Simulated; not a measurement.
# Molecular dynamics of Mg$_{3}$Al$_{8}$S$_{16}$, charge -2

input.yaml

```yaml
crystal:
  lattice:
    - [12.63611, 0.0, 0.0]
    - [0.0, 7.2922, 0.0]
    - [0.0, 0.0, 5.98021]
  atoms:
    - { symbol: Mg, position: [0.27152329, 0.25281473, 0.98138384] }
    - { symbol: Mg, position: [0.21331585, 0.77012868, 0.47920942] }
    - { symbol: Mg, position: [0.72861518, 0.74395205, 0.0117744] }
    - { symbol: Al, position: [0.07523179, 0.25925261, 0.44723712] }
    - { symbol: Al, position: [0.39232748, 0.77734267, 0.85725614] }
    - { symbol: Al, position: [0.61635304, 0.26640477, 0.10345573] }
    - { symbol: Al, position: [0.90409976, 0.78849003, 0.63050629] }
    - { symbol: Al, position: [-0.01469572, -0.00208897, 0.09152569] }
    - { symbol: Al, position: [0.50285799, 0.0187848, 0.48672998] }
    - { symbol: Al, position: [0.50210491, 0.49691569, 0.52937199] }
    - { symbol: Al, position: [0.01042814, 0.52226969, -0.04656675] }
    - { symbol: S, position: [0.15226941, 0.02051409, 0.25273623] }
    - { symbol: S, position: [0.33507135, 1.03388211, 0.68196288] }
    - { symbol: S, position: [0.65507019, 0.51253912, 0.27274202] }
    - { symbol: S, position: [0.85071431, 0.53244067, 0.767222] }
    - { symbol: S, position: [0.85118734, 1.03372956, 0.79722379] }
    - { symbol: S, position: [0.66281451, 0.01046693, 0.29764392] }
    - { symbol: S, position: [0.33070165, 0.53508799, 0.68104536] }
    - { symbol: S, position: [0.14689435, 0.49796377, 0.26365657] }
    - { symbol: S, position: [0.43277593, 0.2648628, 0.29192483] }
    - { symbol: S, position: [0.07119825, 0.80221498, 0.75309033] }
    - { symbol: S, position: [0.923107, 0.27959034, 0.25954585] }
    - { symbol: S, position: [0.55381332, 0.77519524, 0.73314426] }
    - { symbol: S, position: [0.10137865, 0.28151836, 0.79961757] }
    - { symbol: S, position: [0.38182349, 0.80586406, 0.25206122] }
    - { symbol: S, position: [0.5827596, 0.28096805, 0.73646961] }
    - { symbol: S, position: [0.91547915, 0.74651974, 0.24372246] }
total_charge: -2
basis:
  ecutwfc: 420.0
kpoints:
  mp_grid: { grid: [1, 1, 2] }
hamiltonian:
  xc: pbe
scf:
  occupations: { method: fermi_dirac, width: 0.05 }
  lower_state_search: "off"
md:
  timestep: 2
  n_steps: 270
  ensemble: nvt_langevin
  temperature: 1120.0
  initial_velocities: maxwell_boltzmann
  seed: 828513
  friction: 0.02
```

Launched with:

```bash
$ dft run input.yaml --threads 1 --pin off --max-ram 3072MiB --backend cpu --events-out ev --progress --plain --runs-dir out
```

It goes on from the last frame of an earlier run, with new velocities.

Output, in part (step lines):

```
md step     0: t =     0.00 fs  T =  1078.5 K  F+E_penalty+E_count = -24517.31428413 eV  E_kin = 3.764051 eV  (9 SCF iters)
md step     1: t =     2.00 fs  T =   990.9 K  F+E_penalty+E_count = -24517.21245112 eV  E_kin = 3.458398 eV  (7 SCF iters)
md step     2: t =     4.00 fs  T =   851.5 K  F+E_penalty+E_count = -24517.10656204 eV  E_kin = 2.971775 eV  (7 SCF iters)
md step     3: t =     6.00 fs  T =   789.3 K  F+E_penalty+E_count = -24517.01988269 eV  E_kin = 2.754802 eV  (7 SCF iters)
md step     4: t =     8.00 fs  T =   809.9 K  F+E_penalty+E_count = -24516.96299093 eV  E_kin = 2.826688 eV  (7 SCF iters)
md step     5: t =    10.00 fs  T =   820.5 K  F+E_penalty+E_count = -24516.93454918 eV  E_kin = 2.863488 eV  (6 SCF iters)
md step     6: t =    12.00 fs  T =   759.6 K  F+E_penalty+E_count = -24516.94064985 eV  E_kin = 2.650896 eV  (6 SCF iters)
md step     7: t =    14.00 fs  T =   685.7 K  F+E_penalty+E_count = -24516.95340926 eV  E_kin = 2.393227 eV  (6 SCF iters)
[... lines left out ...]
md step   270: t =   540.00 fs  T =  1314.4 K  F+E_penalty+E_count = -24515.51913844 eV  E_kin = 4.587288 eV  (7 SCF iters)
```

The steps, from the saved trajectory:

| time (fs) | T (K) | potential energy less start (eV) |
| --- | --- | --- |
| 0.0 | 1079 | 0.000 |
| 18.0 | 715 | 0.397 |
| 36.0 | 864 | 0.445 |
| 54.0 | 1349 | 0.628 |
| 72.0 | 1178 | 0.672 |
| 90.0 | 1352 | 0.827 |
| 108.0 | 1167 | 1.846 |
| 126.0 | 910 | 1.963 |
| 144.0 | 1138 | 0.844 |
| 162.0 | 1357 | 0.190 |
| 180.0 | 1029 | 0.539 |
| 198.0 | 1038 | 0.542 |
| 216.0 | 1293 | 0.145 |
| 234.0 | 992 | 1.564 |
| 252.0 | 1287 | 0.756 |
| 270.0 | 1116 | 1.780 |
| 288.0 | 1635 | 1.502 |
| 306.0 | 1130 | 3.649 |
| 324.0 | 1288 | 2.129 |
| 342.0 | 1151 | 2.111 |
| 360.0 | 756 | 2.438 |
| 378.0 | 1078 | 1.110 |
| 396.0 | 1055 | 1.094 |
| 414.0 | 1076 | 0.558 |
| 432.0 | 1029 | 0.676 |
| 450.0 | 910 | 0.602 |
| 468.0 | 1170 | 0.140 |
| 486.0 | 1224 | 0.376 |
| 504.0 | 1421 | 0.254 |
| 522.0 | 981 | 1.496 |
| 540.0 | 1314 | 1.795 |

All steps were run. A run of 0.54 ps of so small a system gives no equilibrium averages. Limits of this set-up: coarse k mesh, charged cell in a uniform background, uncorrected.

Mean squared displacements from the first frame to the last, about the centre of mass: Mg 0.16 Å², Al 0.31 Å², S 0.22 Å².

Last frame:

```xyz
27
Lattice="12.6361 0.0000 0.0000 0.0000 7.2922 0.0000 0.0000 0.0000 5.9802" Properties=species:S:1:pos:R:3
Mg 3.203 1.990 5.442
Mg 2.936 5.813 2.810
Mg 9.221 5.489 -0.461
Al 1.110 2.068 2.383
Al 5.127 5.504 5.086
Al 7.000 1.780 -0.192
Al 11.392 5.938 3.141
Al 0.054 0.492 -0.347
Al 6.149 0.318 2.390
Al 5.938 3.907 2.261
Al -0.508 3.721 -0.185
S 1.786 0.196 1.216
S 4.323 7.560 3.979
S 7.620 3.949 0.504
S 10.270 3.865 4.285
S 10.321 7.500 3.888
S 7.778 0.028 0.648
S 4.140 3.890 3.940
S 2.153 3.607 1.298
S 5.139 1.825 1.208
S 0.726 5.996 4.062
S 11.609 2.161 1.351
S 6.850 5.722 3.488
S 0.858 2.517 4.489
S 4.630 5.339 1.169
S 7.200 2.054 3.441
S 11.279 5.815 0.987
```

Time of the run: 19 min on 1 thread of Intel(R) Xeon(R) Platinum 8488C (Sapphire Rapids), with other jobs on the host, peak memory 0.84 GiB.
